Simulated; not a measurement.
# HfB: varying the input

Aim: change settings of a sound input for HfB at random, sound and unsound, see how each run ends, and step back from each failure until it runs.

Method: DFT PBE, scalar-relativistic, plane waves, PAW for the reference; the trials change it, as their inputs show.

14 further runs of the same task are left out: 1 for a known fault of the program, 1 for a broken database entry, 4 that didn't finish, 8 set aside as unsound or not needed.

## (1) The structure to begin with

Symmetry: Fm-3m, No. 225, cubic system. The conventional cell has a = 4.620 Å, b = 4.620 Å, c = 4.620 Å, α = 90.00°, β = 90.00°, γ = 90.00°. Hf (site symmetry m-3m) has 6 B at 2.31 Å as nearest neighbours. B (site symmetry m-3m) is surrounded by 6 Hf at 2.31 Å.

Coordinates:

```xyz
2
Lattice="0.0000 2.3100 2.3100 2.3100 0.0000 2.3100 2.3100 2.3100 0.0000" Properties=species:S:1:pos:R:3 pbc="T T T"
Hf    2.3100    2.3100    2.3100
B     0.0000    0.0000    0.0000
```

The structure comes from the Crystallography Open Database; it is used as listed.

## (2) The reference input

input.yaml

```yaml
crystal:
  lattice:
    - [0.0, 2.31, 2.31]
    - [2.31, 0.0, 2.31]
    - [2.31, 2.31, 0.0]
  atoms:
    - { symbol: Hf, position: [0.5, 0.5, 0.5] }
    - { symbol: B, position: [0.0, 0.0, 0.0] }
basis:
  ecutwfc: 420
kpoints:
  mp_grid: { grid: [8, 8, 8] }
hamiltonian:
  xc: pbe
scf:
  occupations: { method: gaussian, width: 0.1 }
output:
  forces: true
  stress: true
  eigenvalues: true
```

It was run beforehand and gave: -7938.8995 eV/atom at zero smearing, pressure 29.86 GPa, largest force 0.000 eV/Å, no gap on the mesh, in 7 SCF cycles and 1.1 s.

Settings here are deliberately varied, not converged. Energies are extrapolated to zero smearing. Many trials also carry a cap on SCF cycles, which stays when other changes are undone.

## (3) Trial 1

input.yaml

```yaml
crystal:
  lattice:
    - [0.0, 2.31, 2.31]
    - [2.31, 0.0, 2.31]
    - [2.31, 2.31, 0.0]
  atoms:
    - { symbol: Hf, position: [0.5, 0.5, 0.5], spin: 0.5 }
    - { symbol: B, position: [0.0, 0.0, 0.0] }
basis:
  ecutwfc: 420
kpoints:
  mp_grid: { grid: [8, 8, 8] }
hamiltonian:
  xc: pbe
scf:
  occupations: { method: gaussian, width: 0.1 }
  lower_state_search: "off"
  n_extra_bands: 8
  eigensolver: { kind: davidson, full_accuracy: true }
  max_iter: 300
output:
  forces: true
  stress: true
  eigenvalues: true
  populations: true
magnetization:
  spin_polarized: true
  magnetic_field: 300
```

The run is started by

```bash
> dft run input.yaml --threads 1 --pin off --max-ram 1331MiB --backend cpu --events-out ev --progress --plain --runs-dir out
```

What it wrote, cut to the lines that bear on the results:

```text
Warning: RAYON_NUM_THREADS=1 ignored (pool sized by the plan → 1); use --threads N
scf.n_extra_bands = 8 over 15 filled bands (N_el = 29.0): the run solves 23 bands
[...]
Pseudopotentials: kind: paw
Pseudopotential: Hf, paw, valence charge 26, recommended cutoff 420 eV (normal), Hf.paw
Pseudopotential: B, paw, valence charge 3, recommended cutoff 420 eV (normal), B.paw
Functional definition: PBE
[...]
Crystal: 2 atoms, lattice volume = 24.653 Å³
Basis set: ecut = 420 eV, 531 PW (Γ), exchange–correlation on 48×48×48 points (8 copies of the dense FFT grid, shifted against one another)
Bands: 23, of which v1, the nominal top of the filled ones, is band 15 counted from 1 (14 counted from 0)
Symmetry: 48 space group operations
Space group: Fm-3m (ITA 225), of the structure as read, at distance tolerance 2.9e-5 Å
Magnetic group: BNS 225.116 (UNI 1618), of the structure as read, at distance tolerance 2.9e-5 Å
k-points: 29 of 512
[...]
Starting moments: Σ|m| = 0.5 μB on 1 of 2 sites
Magnetic field: 300 T along the axis of the moments, on the spin alone (17.3651 meV per μB along it)
[...]
SCF iter   1: F=—  HF=-15878.698314 eV  |F-HF|=—  |Δ(HF+E_count)|=         —  Δρ=6.43e-2 (↑6.43e-2 ↓4.07e-2)  dr2=2.82e0  dr2_m=2.23e-1  M=0.068 μB ∫|m|=0.068 μB  β_m=0.30  ethr=1.00e-12  ⟨swp⟩=18.9  Hψ=17792  notcnv=22  reapply=62
[...]
SCF iter  16: F=-15877.803115 eV  HF=-15877.803115 eV  |F-HF|=3.64e-12  |Δ(HF+E_count)|=  3.64e-12  Δρ=1.06e-8 (↑1.06e-8 ↓9.20e-9)  dr2=1.22e-14  dr2_m=1.82e-14  M=0.044 μB ∫|m|=0.044 μB  ethr=1.00e-12  ⟨swp⟩=2.0  Hψ=2169  notcnv=0
the search or the solves at the SCF's close seem to have found levels that the self-consistency loop had missed (the run counts 2). By its estimate they hold under 1e-12 electrons; where the run keeps them, the occupations were computed again with them
[...]
SCF converged after 16 iterations
Magnetization: 0.0436 μB (14.5218 up, 14.4782 down)
Absolute magnetization: 0.0436 μB (∫|ρ↑−ρ↓|, with the PAW one-centre terms)
Spin contamination: 0.0000 ħ² per cell (⟨S²⟩ above its minimum at these occupations)
Per-site moments (μB) at R_I (Å): [(0.009197337659167346, 0.9528750000000001), (0.015960085141709747, 0.9528750000000001)]
Free energy (F): -15877.803115 eV
[...]
E sigma→0 (E₀):  -15877.799454 eV
Entropy (-TS):   -0.007321 eV (-3.661 meV/atom)
Fermi energy:    19.724206 eV
[...]
--- Forces (eV/Å), atoms counted from 1 ---
  atom   1  Hf     0.00000000    -0.00000000     0.00000000
  atom   2  B     -0.00000000    -0.00000000    -0.00000000
[...]
--- Stress (GPa, compression-positive) ---
       29.863822       0.000000       0.000000
        0.000000      29.863822       0.000000
        0.000000      -0.000000      29.863822
  P = ⅓ Tr σ = 29.8638 GPa (298.638 kbar)
--- Band table (eV; the first three rows and the last of 58) ---
[... band rows left out ...]
[...]
--- Löwdin populations: 2 sites ---
  site symbol       q [e]    m [muB]
     0     Hf     25.4266     0.0231
     1      B      3.5507     0.0203
  spilling = 0.000780 (of n_electrons = 29.000000)
```

Run time: 6.2 s. Hardware: 1 thread of an x86-64 CPU, shared host; peak memory 0.34 GiB.

The run converges in 16 SCF iterations on 29 irreducible k-points: pressure 29.86 GPa, no gap on the mesh, cell moment 0.04 μB. It warns that the starting moments were lost.

## (4) Trial 2

input.yaml: that of step 2 with these lines changed.

```diff
@@ -9,3 +9,3 @@
 basis:
-  ecutwfc: 420
+  ecutwfc: "16 Ry"
 kpoints:
@@ -15,3 +15,6 @@
 scf:
-  occupations: { method: gaussian, width: 0.1 }
+  occupations: { method: methfessel_paxton }
+  lower_state_search: standard
+  max_iter: 80
+  convergence: { dr2_threshold: "1e-10 eV" }
 output:
@@ -20 +23,2 @@
   eigenvalues: true
+  dos: { method: smearing }
```

The run is started by

```bash
> dft run input.yaml --threads 1 --pin off --max-ram 1331MiB --backend cpu --events-out ev --progress --plain --runs-dir out
```

What it wrote, cut to the lines that bear on the results:

```text
Warning: basis.ecutwfc = 217.691089967904 eV is below the records' recommended 420 eV, and the density's cutoff is lower with it unless basis.ecutrho_ratio is high enough to keep the records' density cutoff: compare with a run at a higher cutoff
Warning: RAYON_NUM_THREADS=1 ignored (pool sized by the plan → 1); use --threads N
[...]
Pseudopotentials: kind: paw
Pseudopotential: Hf, paw, valence charge 26, recommended cutoff 420 eV (normal), Hf.paw
Pseudopotential: B, paw, valence charge 3, recommended cutoff 420 eV (normal), B.paw
Functional definition: PBE
[...]
Crystal: 2 atoms, lattice volume = 24.653 Å³
Basis set: ecut = 217.691089967904 eV, 169 PW (Γ), exchange–correlation on 32×32×32 points (8 copies of the dense FFT grid, shifted against one another)
Bands: 19, of which v1, the nominal top of the filled ones, is band 15 counted from 1 (14 counted from 0)
Symmetry: 48 space group operations
Space group: Fm-3m (ITA 225), of the structure as read, at distance tolerance 2.9e-5 Å
k-points: 29 of 512
[...]
SCF converged after 9 iterations
Stability not checked: this state was not tested for a lower state beside it, because cold or Methfessel-Paxton smearing, or corrected tetrahedra, fill the levels in a way that the test cannot read (fill_not_monotonic; see scf.lower_state_search)
Free energy (F): -15874.390144 eV
[...]
E sigma→0 (E₀):  -15874.389861 eV
Entropy (-TS):   -0.001131 eV (-0.566 meV/atom)
Fermi energy:    19.652963 eV
[...]
--- Forces (eV/Å), atoms counted from 1 ---
  atom   1  Hf     0.00000000    -0.00000000    -0.00000000
  atom   2  B     -0.00000000     0.00000000     0.00000000
[...]
--- Stress (GPa, compression-positive) ---
       25.732237       0.000000       0.000000
        0.000000      25.732237       0.000000
        0.000000       0.000000      25.732237
  P = ⅓ Tr σ = 25.7322 GPa (257.322 kbar)
--- Band table (eV; the first three rows and the last of 29) ---
  k-point 0: bands = ["-41.5427", "-9.5069", "-9.5069", "-9.5069", "5.5962", "5.5993", "5.5993", "5.5993", "5.7847", "5.7847", "5.7847", "9.9718", "21.7190", "21.7190", "21.7190", "23.6902", "23.6902", "23.8119", "23.8119"]
[...]
```

Run time: 0.94 s. Hardware: 1 thread of an x86-64 CPU, shared host; peak memory 0.31 GiB.

The run converges in 9 SCF iterations on 29 irreducible k-points: energy 1.70 eV per atom above the reference, pressure 25.73 GPa, no gap on the mesh. It warns that the cutoff lies under the recommended one.

## (5) Trial 3

input.yaml

```yaml
crystal:
  lattice:
    - [0.0, 2.31, 2.31]
    - [2.31, 0.0, 2.31]
    - [2.31, 2.31, 0.0]
  atoms:
    - { symbol: Hf, position: [0.5, 0.5, 0.5], spin: -4.0 }
    - { symbol: B, position: [0.0, 0.0, 0.0] }
basis:
  ecutwfc: "20 Ha"
kpoints:
  mp_grid: { grid: [8, 8, 8] }
hamiltonian:
  xc: pbe
scf:
  occupations: { method: gaussian, width: 0.1 }
  lower_state_search: "off"
output:
  forces: true
  stress: true
  eigenvalues: true
  populations: true
magnetization:
  spin_polarized: true
```

The run is started by

```bash
> dft run input.yaml --threads 1 --pin off --max-ram 1331MiB --backend cpu --events-out ev --progress --plain --runs-dir out
```

What it wrote, cut to the lines that bear on the results:

```text
Warning: RAYON_NUM_THREADS=1 ignored (pool sized by the plan → 1); use --threads N
[...]
Pseudopotentials: kind: paw
Pseudopotential: Hf, paw, valence charge 26, recommended cutoff 420 eV (normal), Hf.paw
Pseudopotential: B, paw, valence charge 3, recommended cutoff 420 eV (normal), B.paw
Functional definition: PBE
[...]
Crystal: 2 atoms, lattice volume = 24.653 Å³
Basis set: ecut = 544.22772491976 eV, 725 PW (Γ), exchange–correlation on 50×50×50 points (8 copies of the dense FFT grid, shifted against one another)
Bands: 21, of which v1, the nominal top of the filled ones, is band 15 counted from 1 (14 counted from 0)
Symmetry: 48 space group operations
Space group: Fm-3m (ITA 225), of the structure as read, at distance tolerance 2.9e-5 Å
Magnetic group: BNS 225.116 (UNI 1618), of the structure as read, at distance tolerance 2.9e-5 Å
k-points: 29 of 512
[...]
Starting moments: Σ|m| = 4 μB on 1 of 2 sites
[...]
WARN: the starting moments were not kept: the SCF closed with an absolute magnetisation of 1.2e-6 μB, where they sum to 4 μB in size (1 site). That is at most 0.1 of that sum. Measured as dr2_m measures the in/out step, that magnetisation stands 2.4e-13 eV from none, at or under the [...]
Spin contamination: 0.0000 ħ² per cell (⟨S²⟩ above its minimum at these occupations)
Per-site moments (μB) at R_I (Å): [(1.5952437191815048e-7, 0.9528750000000001), (-5.157668425291882e-7, 0.9528750000000001)]
Free energy (F): -15877.805219 eV
[...]
E sigma→0 (E₀):  -15877.801493 eV
Entropy (-TS):   -0.007453 eV (-3.726 meV/atom)
Fermi energy:    19.723354 eV
[...]
--- Forces (eV/Å), atoms counted from 1 ---
  atom   1  Hf     0.00000000    -0.00000000    -0.00000000
  atom   2  B     -0.00000000     0.00000000     0.00000000
[...]
--- Stress (GPa, compression-positive) ---
       29.842254       0.000000      -0.000000
        0.000000      29.842254      -0.000000
       -0.000000       0.000000      29.842254
  P = ⅓ Tr σ = 29.8423 GPa (298.423 kbar)
--- Band table (eV; the first three rows and the last of 58) ---
  k-point 0 ↑: bands = ["-40.2219", "-8.7225", "-8.7225", "-8.7225", "9.7820", "9.7829", "9.7829", "9.7829", "9.8738", "9.8738", "9.8738", "10.0936", "21.8284", "21.8284", "21.8284", "23.6993", "23.6993", "23.6993", "23.8458", "23.8458", "31.3399"]
[...]
--- Löwdin populations: 2 sites ---
  site symbol       q [e]    m [muB]
     0     Hf     25.4265     0.0000
     1      B      3.5509    -0.0000
  spilling = 0.000781 (of n_electrons = 29.000000)
```

Wall time 3.9 s (1 thread of an x86-64 CPU, shared host); peak memory 0.35 GiB.

The run converges in 16 SCF iterations on 29 irreducible k-points: energy 1.24 meV per atom below the reference, pressure 29.84 GPa, no gap on the mesh, cell moment 0.00 μB. It warns that the starting moments were lost.

## (6) Trial 4

input.yaml

```yaml
crystal:
  lattice:
    - [0.0, 2.31, 2.31]
    - [2.31, 0.0, 2.31]
    - [2.31, 2.31, 0.0]
  atoms:
    - { symbol: Hf, position: [0.5, 0.5, 0.5] }
    - { symbol: B, position: [0.0, 0.0, 0.0] }
total_charge: 0.5
basis:
  ecutwfc: 420
kpoints:
  mp_grid: { kspacing: 0.72 }
  band_path: { path: [[0, 0, 0], [0.5, 0, 0], [0.5, 0.5, 0.5]], npoints: 8 }
hamiltonian:
  xc: pbe
  hubbard: { sites: [{ species: Hf, l: d, u: 5.1, j: 0.8 }] }
scf:
  occupations: { method: gaussian, width: 0.1 }
  lower_state_search: standard
  mixing: { algorithm: broyden, ndim: 6, preconditioner: local_kerker }
  initial_density: { chi_scale: 0, normalization: atom }
  max_iter: 80
  convergence: { dr2_threshold: "1e-9 eV" }
output:
  forces: true
  stress: true
  eigenvalues: true
```

The run is started by

```bash
> dft run input.yaml --threads 1 --pin off --max-ram 1331MiB --backend cpu --events-out ev --progress --plain --runs-dir out
```

What it wrote, cut to the lines that bear on the results:

```text
Warning: output.stress: scf.convergence.dr2_threshold = 1e-9 eV is looser than the 2e-10 eV advised for a printed stress (1e-10 eV for each atom of the cell: 2). What an SCF threshold leaves in a stress goes as its square root, and in the free energy as the threshold itself, and one [...]
Warning: RAYON_NUM_THREADS=1 ignored (pool sized by the plan → 1); use --threads N
Hf: projections on atomic orbitals take those of the free atom [Kr 4d10] 4f14 5s2 5p6 5d2 6s2, of charge +0.00 (hamiltonian.pseudopotentials.projection_atoms); the dataset's partial waves leave at most 4.9e-5 of an orbital's norm unspanned inside its sphere
B: projections on atomic orbitals take those of the free atom [He] 2s2 2p1, of charge +0.00 (hamiltonian.pseudopotentials.projection_atoms); the dataset's partial waves leave at most 3.0e-9 of an orbital's norm unspanned inside its sphere
[...]
Pseudopotentials: kind: paw
Pseudopotential: Hf, paw, valence charge 26, recommended cutoff 420 eV (normal), Hf.paw
[...]
Stability not checked: this state was not tested for a lower state beside it, because the mixer in use, unlike msr1, does not test its closes by its own steps (another_mixer; see scf.mixing.algorithm and scf.lower_state_search)
Free energy (F): -15883.401275 eV
[...]
E sigma→0 (E₀):  -15883.387841 eV
Entropy (-TS):   -0.026867 eV (-13.433 meV/atom)
Fermi energy:    20.212164 eV
[...]
--- DFT+U+J on-site energies (Liechtenstein; fll double counting; per corrected site; eV) ---
  site 0 (l=d): U=5.1000  J=0.8000  Tr N=2.5934  E_int=14.267773  E_dc=10.229932  E_U=4.037841
--- Forces (eV/Å), atoms counted from 1 ---
  atom   1  Hf     0.00000000    -0.00000000     0.00000000
  atom   2  B     -0.00000000     0.00000000    -0.00000000
[...]
--- Stress (GPa, compression-positive) ---
       71.209109      -0.000000      -0.000000
       -0.000000      71.209109       0.000000
       -0.000000       0.000000      71.209109
  P = ⅓ Tr σ = 71.2091 GPa (712.091 kbar)
--- Band table (eV; the first three rows and the last of 8) ---
  k-point 0: bands = ["-40.4617", "-8.9517", "-8.9517", "-8.9517", "9.5010", "9.5030", "9.5030", "9.5030", "9.5877", "9.5877", "9.5877", "10.3885", "23.1517", "23.1517", "23.1517", "24.0325", "24.0325", "24.0325", "24.5310"]
[...]
Occupation matrices written to <dir>
```

It took 1.9 s on 1 thread of an x86-64 CPU, shared host; peak memory 0.31 GiB.

The run converges in 11 SCF iterations on 8 irreducible k-points: pressure 71.21 GPa (with the neutralising background of the charged cell), no gap on the mesh. It warns that the count of filled bands differs between k-points; that the typed SCF threshold is loose for the stress. Under a U the state reached may not be the lowest.

[end of part 1 of 2]
